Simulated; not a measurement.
**PbSe: response to strain**

PbSe is deformed so: equal xx and yy strain of -1 %. What stress and forces result, by LAPW, PAW and all-electron datasets made for the crystal?

Computed with an electronic-structure code (DFT PBE, scalar-relativistic, unless a step's input says otherwise).

## (1) Starting point

It takes space group Fm-3m (No. 225, cubic). Conventional cell: a = 6.124 Å, b = 6.124 Å, c = 6.124 Å, α = 90.00°, β = 90.00°, γ = 90.00°. Pb (site symmetry m-3m) is surrounded by 6 Se at 3.06 Å. Se (site symmetry m-3m) has 6 Pb at 3.06 Å as nearest neighbours.

Structure file:

```
CELL_PARAMETERS angstrom
0.00000 3.06215 3.06215
3.06215 0.00000 3.06215
3.06215 3.06215 0.00000
ATOMIC_POSITIONS crystal
Pb 0.00000 0.00000 0.00000
Se 0.50000 0.50000 0.50000
```

Atoms are numbered in the order of the input: Pb1, Se2.

## (2) After the deformation

Space group Fm-3m before, I4/mmm after.

## (3) LAPW, all electrons

input.yaml reads:

```yaml
crystal:
  lattice:
    - [0.0, 3.0315285, 3.06215]
    - [3.0315285, 0.0, 3.06215]
    - [3.0315285, 3.0315285, 0.0]
  atoms:
    - { symbol: Pb, position: [0.0, 0.0, 0.0] }
    - { symbol: Se, position: [0.5, 0.5, 0.5] }
kpoints:
  mp_grid: { grid: [9, 9, 9] }
  band_path:
    path:
      - [0.0, 0.0, 0.0]
      - [0.0, 0.5, 0.5]
      - [0.25, 0.75, 0.5]
      - [0.0, 0.5, 0.0]
      - [0.0, 0.0, 0.0]
      - [0.5, 0.5, 0.0]
      - [0.3725125, 0.6274875, 0.0]
      - [-0.3725125, 0.3725125, 0.0]
      - [0.0, 0.0, 0.0]
    npoints: 5
scf:
  occupations: { method: fermi_dirac, width: 0.01 }
hamiltonian:
  xc: pbe
  pseudopotentials: { kind: all_electron, lapw: { basis_error: 0.00025 } }
output:
  forces: true
  stress: true
  eigenvalues: true
```

Run with:

```console
$ dft run input.yaml --threads 1 --pin off --max-ram 3072MiB --backend cpu --events-out ev --progress --plain --runs-dir out
```

Log, cut to the lines that bear on the results:

```text
LAPW: plane waves up to 7.705 Å⁻¹, error target 2.5e-4 eV per atom; small_component_spin mean_spin; Se in spheres of 1.436 Å, 24 of its electrons in bands, Dirac shells []; Pb in spheres of 1.595 Å, 36 of its electrons in bands, Dirac shells []
[...]
Pseudopotentials: kind: all_electron
Pseudopotential: Pb, LAPW, valence charge 36, Koelling and Harmon's equation, gaussian nucleus
Pseudopotential: Se, LAPW, valence charge 24, Koelling and Harmon's equation, gaussian nucleus
Functional definition: PBE
[...]
Crystal: 2 atoms, lattice volume = 56.283 Å³
Basis set: ecut = 226.1598055818966 eV, 411 PW (Γ), exchange–correlation at level 2
Bands: 36, of which v1, the nominal top of the filled ones, is band 30 counted from 1 (29 counted from 0)
Symmetry: 16 space group operations
Space group: I4/mmm (ITA 139), of the structure as read, at distance tolerance 3.8e-5 Å
k-points: 75 of 729
[...]
SCF iter   1: F=—  HF=-634193.627605 eV  |F-HF|=—  |Δ(HF+E_count)|=         —  Δρ=2.48e-2  dr2=8.16e-1  ethr=1.36e-3  ⟨swp⟩=2.0  Hψ=16610  notcnv=0
[...]
the basis was enlarged: its passes take 52.0 KiB over the memory plan, 1 of 1 planned eigensolver slots
[...]
SCF iter   7: F=-634193.352705 eV  HF=-634193.352705 eV  |F-HF|=2.10e-9  |Δ(HF+E_count)|=   9.74e-8  Δρ=5.61e-6  dr2=2.75e-8  ethr=5.47e-10  ⟨swp⟩=3.0  Hψ=8337  notcnv=0
[...]
NSCF: frozen V_eff on 41 k-points
SCF converged after 7 iterations
Free energy (F): -634193.352705 eV
[...]
E sigma→0 (E₀):  -634193.352705 eV
Fermi energy:    12.273052 eV
[...]
--- Forces (eV/Å), atoms counted from 1 ---
  atom   1  Pb    -0.00000000    -0.00000000     0.00000000
  atom   2  Se    -0.00000000     0.00000000    -0.00000000
[...]
--- Stress (GPa, compression-positive) ---
        3.992874       0.000000       0.000000
        0.000000       3.992874       0.000000
        0.000000       0.000000       2.615123
  P = ⅓ Tr σ = 3.5336 GPa (35.336 kbar)
--- Band table (eV; the first three rows and the last of 75) ---
[...]
```

Run time: 21 s. Hardware: 1 thread of Intel Xeon Platinum 8488C (Sapphire Rapids), shared host; peak memory 0.53 GiB.

Read from it: pressure 3.53 GPa; gap 0.22 eV, direct at N.

## (4) PAW on the default files

input.yaml reads:

```yaml
crystal:
  lattice:
    - [0.0, 3.0315285, 3.06215]
    - [3.0315285, 0.0, 3.06215]
    - [3.0315285, 3.0315285, 0.0]
  atoms:
    - { symbol: Pb, position: [0.0, 0.0, 0.0] }
    - { symbol: Se, position: [0.5, 0.5, 0.5] }
kpoints:
  mp_grid: { grid: [9, 9, 9] }
scf:
  occupations: { method: fermi_dirac, width: 0.01 }
hamiltonian:
  xc: pbe
  pseudopotentials: { kind: paw }
output:
  forces: true
  stress: true
  eigenvalues: true
  efg: { contact_densities: true }
  write_density: true
  write_potential: true
  elf: true
  volumetric_format: npy
```

Run with:

```console
$ dft run input.yaml --threads 1 --pin off --max-ram 3072MiB --backend cpu --events-out ev --progress --plain --runs-dir out
```

Log:

```text
Pb: output.efg is read without spin–orbit coupling, which moves field gradients at and beside such atoms by some per cent and up to a factor of two; PAW files take it under magnetization.noncollinear and magnetization.spin_orbit
Engine: dft
Pseudopotentials: kind: paw
Pseudopotential: Pb, paw, valence charge 14, recommended cutoff 420 eV (normal)
Pseudopotential: Se, paw, valence charge 16, recommended cutoff 420 eV (normal)
[... 1 set-up line as earlier in the session ...]
  parameter kappa = 0.804
  parameter beta = 0.06672455060314922
  exchange = pbe_x(kappa = kappa, mu = beta*pi^2/3)
  correlation = pbe_c(beta = beta)
Crystal: 2 atoms, lattice volume = 56.283 Å³
Basis set: ecut = 420 eV, 1075 PW (Γ), exchange–correlation on 60×60×60 points (8 copies of the dense FFT grid, shifted against one another)
Bands: 19, of which v1, the nominal top of the filled ones, is band 15 counted from 1 (14 counted from 0)
[... 2 set-up lines as earlier in the session ...]
k-points: 75 of 729
Non-local potential: Pb, projectors of the file, l = 0: 2, l = 1: 2, l = 2: 2, l = 3: 2
Non-local potential: Se, projectors of the file, l = 0: 2, l = 1: 2, l = 2: 3, l = 3: 1
PAW form: soft (Blöchl's): semilocal exchange-correlation on the pseudo side does not see the compensation charge
PAW one-centre angular grid: Pb, 590 points (default); XC on 64 Gauss nodes
PAW one-centre angular grid: Se, 590 points (default); XC on 64 Gauss nodes
Initial density: superposition of atomic densities (neutral atoms: chi_scale 0, normalization atom), corrected by the library's trained network
Initial wavefunctions: pseudopotential atomic-orbital guess
Functional: x = pbe(κ = 0.804, μ = 0.2195149727645171), c = pbe(β = 0.06672455060314922)
SCF iter   1: F=—  HF=-17376.582441 eV  |F-HF|=—  |Δ(HF+E_count)|=         —  Δρ=5.68e-4  dr2=1.74e-4  ethr=1.77e-3  ⟨swp⟩=6.4  Hψ=6956  notcnv=0
preconditioner: auto → none  [insulator: Δε(μ)=0.666 eV  Ē_g=15.381 eV  σ=0.010 eV  W_gap=1.00  n_scr=14 (ndim 8)  ℏωp=22.1 eV  f_vac=0.019  D(μ)=0.00/eV (n_scr^D=0)  ε∞_Penn≈3.1]
SCF iter   2: F=—  HF=-17376.581827 eV  |F-HF|=—  |Δ(HF+E_count)|=   6.14e-4  Δρ=3.50e-4  dr2=3.79e-5  ethr=5.80e-7  ⟨swp⟩=2.9  Hψ=3645  notcnv=0
SCF iter   3: F=—  HF=-17376.581836 eV  |F-HF|=—  |Δ(HF+E_count)|=   9.38e-6  Δρ=1.82e-4  dr2=8.97e-6  ethr=1.26e-7  ⟨swp⟩=2.0  Hψ=2507  notcnv=0
SCF iter   4: F=—  HF=-17376.581856 eV  |F-HF|=—  |Δ(HF+E_count)|=   1.91e-5  Δρ=5.23e-5  dr2=1.85e-6  ethr=2.99e-8  ⟨swp⟩=2.0  Hψ=2553  notcnv=0
SCF iter   5: F=—  HF=-17376.581855 eV  |F-HF|=—  |Δ(HF+E_count)|=   7.82e-7  Δρ=2.17e-5  dr2=3.08e-7  ethr=6.15e-9  ⟨swp⟩=2.0  Hψ=2130  notcnv=0
SCF iter   6: F=-17376.581855 eV  HF=-17376.581855 eV  |F-HF|=3.96e-8  |Δ(HF+E_count)|=   1.48e-7  Δρ=7.58e-6  dr2=3.27e-8  ethr=3.33e-10  ⟨swp⟩=8.3  Hψ=9492  notcnv=0
SCF 1 converged in 6 iterations: F = -17376.581855 eV  dr2 = 3.27e-8
SCF converged after 6 iterations
Free energy (F): -17376.581855 eV
Harris-Foulkes:  -17376.581855 eV  (|F-HF|=3.96e-8)
Internal energy: -17376.581855 eV  (E = F + TS)
E sigma→0 (E₀):  -17376.581855 eV
Fermi energy:    9.491754 eV
--- Per-component energies (eV) ---
  E_band       = -417.870197
  E_kinetic    = 406.849777
  E_local      = -3497.800302  (includes V_loc(G=0)·N_el)
  E_nonlocal   = -245.939818
  E_hartree    = 1631.453944
  E_xc         = -326.098528
  E_vxc        = -231.908303  (∫ρ·V_xc dr)
  E_paw        = -12314.680432  (= ΣΔE_a)
  E_vpaw       = -111.967768  (= ΣTr[D̂ρ^β])
  E_aug_tail   = -0.000538  (compensation charges beyond the density's cutoff)
  E_ewald      = -3030.365957
  E_smearing   = -0.000000  (= −TS)
  E_closure    = 0.000000  (closes the sum)
  Σ components = -17376.581855   (vs F -17376.581855, Δ=0.00e0)
--- Forces (eV/Å), atoms counted from 1 ---
  atom   1  Pb    -0.00000000     0.00000000     0.00000000
  atom   2  Se     0.00000000     0.00000000     0.00000000
  max |Σ_I F_I| component: 1.18e-30 eV/Å
--- Stress (GPa, compression-positive) ---
        3.990406       0.000000       0.000000
        0.000000       3.990406       0.000000
        0.000000       0.000000       2.611858
  P = ⅓ Tr σ = 3.5309 GPa (35.309 kbar)
--- PAW observables at the nuclei: V_zz in 10²¹ V/m², potentials from the cell's mean, atoms counted from 1 ---
  atom   1  Pb V_zz =    +3.317288   η = 0.0000   by run symmetry: allowed
            electrostatic potential = -17478.742365 V   contact ρ = 16532697.785322 e/Å³
  atom   2  Se V_zz =    +0.227959   η = 0.0000   by run symmetry: allowed
            electrostatic potential = -4713.186394 V   contact ρ = 262885.313136 e/Å³
--- Band table (eV; the first three rows and the last of 75) ---
  k-point 0: bands = ["-37.9632", "-37.9626", "-37.9606", "-37.9603", "-37.9603", "-7.5401", "-7.5401", "-7.5392", "-7.5381", "-7.5340", "-4.4221", "3.0713", "7.3386", "7.3386", "7.4278", "13.9353", "14.1693", "14.1693", "15.7770"]
  k-point 1: bands = ["-37.9632", "-37.9626", "-37.9606", "-37.9603", "-37.9603", "-7.5422", "-7.5394", "-7.5391", "-7.5344", "-7.5339", "-4.3252", "2.7300", "7.3762", "7.4224", "7.6180", "13.1436", "13.4742", "13.5824", "15.6588"]
  k-point 2: bands = ["-37.9631", "-37.9626", "-37.9605", "-37.9603", "-37.9603", "-7.5499", "-7.5467", "-7.5380", "-7.5248", "-7.5237", "-4.0527", "1.9462", "7.4862", "7.5161", "8.1257", "11.7948", "12.4406", "12.5414", "15.7289"]
  k-point 74: bands = ["-37.9631", "-37.9626", "-37.9606", "-37.9602", "-37.9602", "-7.6694", "-7.5532", "-7.5183", "-7.4960", "-7.4943", "-2.9408", "1.7652", "4.2913", "6.1024", "6.2103", "13.1320", "14.6185", "14.7913", "15.2345"]
```

Run time: 5.3 s. Hardware: 1 thread of Intel Xeon Platinum 8488C (Sapphire Rapids), shared host; peak memory 0.51 GiB.

Read from it: pressure 3.53 GPa; gap on the k mesh 0.67 eV (an odd mesh misses the zone boundary); Vzz Pb1 3.32 (η = 0.00), Se2 0.23 (η = 0.00) (10²¹ V/m²).

The fields are shown in the conventional cell of this run's space group, carried over from its grid by interpolation.

Density in a lattice plane of the grid's cell (edges 4.29 and 6.12 Å, at 0.000 of the third edge), which holds Pb and Se.

Ten even steps from ' ' (0.02 e/Å³) to '@' (45.31 e/Å³):
```
....                          ..
                                
                                
                                
                                
                                
                                
                                
==::                          ::
@@++..                      ..++
==::                          ::
                                
                                
                                
                                
                                
                                
                                
....                          ..
::..                          ..
```
Columns run along the first of these edges and rows up along the second, over one cell in 16 and 20 even steps from the bottom left corner. Atoms in the plane (fractional): Pb at (0.00, 0.00), Se at (0.00, 0.50).

ELF in the same plane.

Ten even steps from '0' (0.00) to '9' (0.79):
```
0035431000134530
3355421000124553
5544310000013445
3332100000001233
3322100000001223
8775420000024577
9998741000147899
8999862000268999
3589973101379985
1379973101379973
3589973101379985
8999862000268999
9998741000147899
8775420000024577
3322100000001223
3332100000001233
5544310000013445
3355421000124553
0035431000134530
0025431000134520
```
Columns run along the first of these edges and rows up along the second, over one cell in 16 and 20 even steps from the bottom left corner. Atoms in the plane (fractional): Pb at (0.00, 0.00), Se at (0.00, 0.50).

Both are smooth fields of the valence electrons: close to the nuclei they are not physical.

Maxima of ELF outside the ion cores: 0.80 in the shell around Se, 0.8 Å from Se.

## (5) Datasets made for this crystal

input.yaml, as its differences from that of step 4:

```diff
@@ -14,3 +14,3 @@
   xc: pbe
-  pseudopotentials: { kind: paw }
+  pseudopotentials: { kind: all_electron, datasets: crystal }
 output:
@@ -20,5 +20 @@
   efg: { contact_densities: true }
-  write_density: true
-  write_potential: true
-  elf: true
-  volumetric_format: npy
```

Run with:

```console
$ dft run input.yaml --threads 1 --pin off --max-ram 3072MiB --backend cpu --events-out ev --progress --plain --runs-dir out
```

Log, cut to the lines that bear on the results:

```text
[...]
Pb: output.efg is read without spin–orbit coupling, which moves field gradients at and beside such atoms by some per cent and up to a factor of two; PAW files take it under magnetization.noncollinear and magnetization.spin_orbit
[...]
[... 1 set-up line as earlier in the session ...]
Pseudopotential: Pb, paw, valence charge 14, recommended cutoff 260 eV (normal), Koelling and Harmon's equation, gaussian nucleus
Pseudopotential: Se, paw, valence charge 6, recommended cutoff 260 eV (normal), Koelling and Harmon's equation, gaussian nucleus
[... 1 set-up line as earlier in the session ...]
[...]
Crystal: 2 atoms, lattice volume = 56.283 Å³
Basis set: ecut = 260 eV, 533 PW (Γ), exchange–correlation on 48×48×48 points (8 copies of the dense FFT grid, shifted against one another)
Bands: 14, of which v1, the nominal top of the filled ones, is band 10 counted from 1 (9 counted from 0)
[... 1 set-up line as earlier in the session ...]
[...]
--- Forces (eV/Å), atoms counted from 1 ---
  atom   1  Pb    -0.00000000     0.00000000     0.00000000
  atom   2  Se     0.00000000     0.00000000     0.00000000
[...]
--- Stress (GPa, compression-positive) ---
        3.992140       0.000000       0.000000
        0.000000       3.992140       0.000000
        0.000000       0.000000       2.614331
  P = ⅓ Tr σ = 3.5329 GPa (35.329 kbar)
--- PAW observables at the nuclei: V_zz in 10²¹ V/m², potentials from the cell's mean, atoms counted from 1 ---
  atom   1  Pb V_zz =    +3.384537   η = 0.0000   by run symmetry: allowed
            electrostatic potential = -17478.651550 V   contact ρ = 16521535.360645 e/Å³
  atom   2  Se V_zz =    +0.232066   η = 0.0000   by run symmetry: allowed
            electrostatic potential = -4713.153852 V   contact ρ = 262955.760235 e/Å³
--- Band table (eV; the first three rows and the last of 75) ---
  k-point 0: bands = ["-4.7620", "-4.7620", "-4.7613", "-4.7607", "-4.7569", "-1.6409", "5.8528", "10.1195", "10.1195", "10.2087", "16.7165", "16.9503"]
[...]
```

It took 6.2 s on 1 thread of Intel Xeon Platinum 8488C (Sapphire Rapids), shared host; peak memory 0.49 GiB.

This run gives: pressure 3.53 GPa; gap on the k mesh 0.67 eV (an odd mesh misses the zone boundary); Vzz Pb1 3.38 (η = 0.00), Se2 0.23 (η = 0.00) (10²¹ V/m²).

## (6) Side by side

Stress (GPa, compression positive):

```
          method    xx    yy    zz    yz    xz    xy
            LAPW  3.99  3.99  2.62  0.00  0.00  0.00
             PAW  3.99  3.99  2.61  0.00  0.00  0.00
crystal datasets  3.99  3.99  2.61  0.00  0.00  0.00
```

| method | pressure (GPa) | gap on the k mesh (eV) | Vzz Pb1 (10²¹ V/m²) | Vzz Se2 (10²¹ V/m²) | SCF cycles, all passes |
| --- | --- | --- | --- | --- | --- |
| LAPW | 3.53 | 0.67 | – | – | 7 |
| PAW | 3.53 | 0.67 | 3.32 | 0.23 | 6 |
| crystal datasets | 3.53 | 0.67 | 3.38 | 0.23 | 8 |

## (7) Outcome

| quantity | value |
| --- | --- |
| pressure | LAPW 3.53, PAW 3.53, crystal datasets 3.53 GPa |
| largest shear or deviatoric stress (LAPW) | 0.92 GPa |

In words: The largest part of the stress beyond the pressure is 0.92 GPa in size, in the zz component; the atoms are carried along and not relaxed. No run of the undeformed cell stands beside it, so the pressure holds what the given cell had before the change. PAW: stress within 0.01 GPa of LAPW. Crystal datasets: stress within 0.01 GPa of LAPW. Spin-orbit coupling is left out, though the cell holds Pb; in elements this heavy it can shift bands and gaps by tenths of an eV.

The gaps are Kohn-Sham values of a semilocal functional, not quasiparticle or optical gaps. Such gaps usually fall short of the measured ones; spin-orbit coupling, left out here, narrows gaps with Pb, so the two errors partly cancel.
